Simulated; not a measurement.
Program: an electronic-structure code.

input.yaml

```yaml
crystal:
  lattice:
    - [0.0, 6.286, 6.286]
    - [6.286, 0.0, 6.286]
    - [6.286, 6.286, 0.0]
  atoms:
    - { symbol: K, position: [-0.05912522, 0.05456052, -0.01601362] }
    - { symbol: Cl, position: [0.30284831, 0.2589875, 0.22922228] }
    - { symbol: K, position: [0.01619208, 0.02359636, 0.45375253] }
    - { symbol: Cl, position: [0.2559588, 0.24539109, 0.7849256] }
    - { symbol: K, position: [-0.01030091, 0.5439006, -0.02722754] }
    - { symbol: Cl, position: [0.28250019, 0.81762621, 0.17692305] }
    - { symbol: K, position: [0.0992198, 0.47990043, 0.46776267] }
    - { symbol: Cl, position: [0.14297473, 0.84360685, 0.7263111] }
    - { symbol: K, position: [0.51446934, 0.04228404, -0.02863187] }
    - { symbol: Cl, position: [0.71186408, 0.25803695, 0.25023519] }
    - { symbol: K, position: [0.47574388, -0.02887635, 0.60114187] }
    - { symbol: Cl, position: [0.79184101, 0.32238624, 0.62324867] }
    - { symbol: K, position: [0.54201787, 0.53359503, -0.02245564] }
    - { symbol: Cl, position: [0.80191245, 0.67714368, 0.29703638] }
    - { symbol: K, position: [0.49083134, 0.47305471, 0.48740066] }
    - { symbol: Cl, position: [0.77898056, 0.80136429, 0.77220362] }
    - { symbol: B, position: [0.69766241, 0.58869832, 0.59818527], spin: 1.0 }
magnetization:
  spin_polarized: true
basis:
  ecutwfc: 420.0
kpoints:
  mp_grid: { grid: [1, 1, 1] }
hamiltonian:
  xc: pbe
scf:
  occupations: { method: fermi_dirac, width: 0.05 }
  lower_state_search: "off"
  max_iter: 83
md:
  timestep: 1
  n_steps: 25
  ensemble: nve
  temperature: 1260.0
  initial_velocities: maxwell_boltzmann
  seed: 559497
  friction: 0.01
  temperature_schedule: [{ n_steps: 10, end_temperature: 100.0 }]
```

Launched with:

```bash
$ dft run input.yaml --threads 1 --pin off --max-ram 3072MiB --backend cpu --events-out ev --progress --plain --runs-dir out
```

Problem. What does the program answer?

Solution. The program refused the input.

```
Error: invalid value for `md.friction`: only applies to ensemble: nvt_langevin or npt_langevin — drop it or switch ensemble
```

Run time: the PBE dynamics run behind this (17 atoms in its input) lasted 0.03 s of wall time on one thread of Arm Neoverse V1. The host was shared, so the time is rough. The program was a development build.
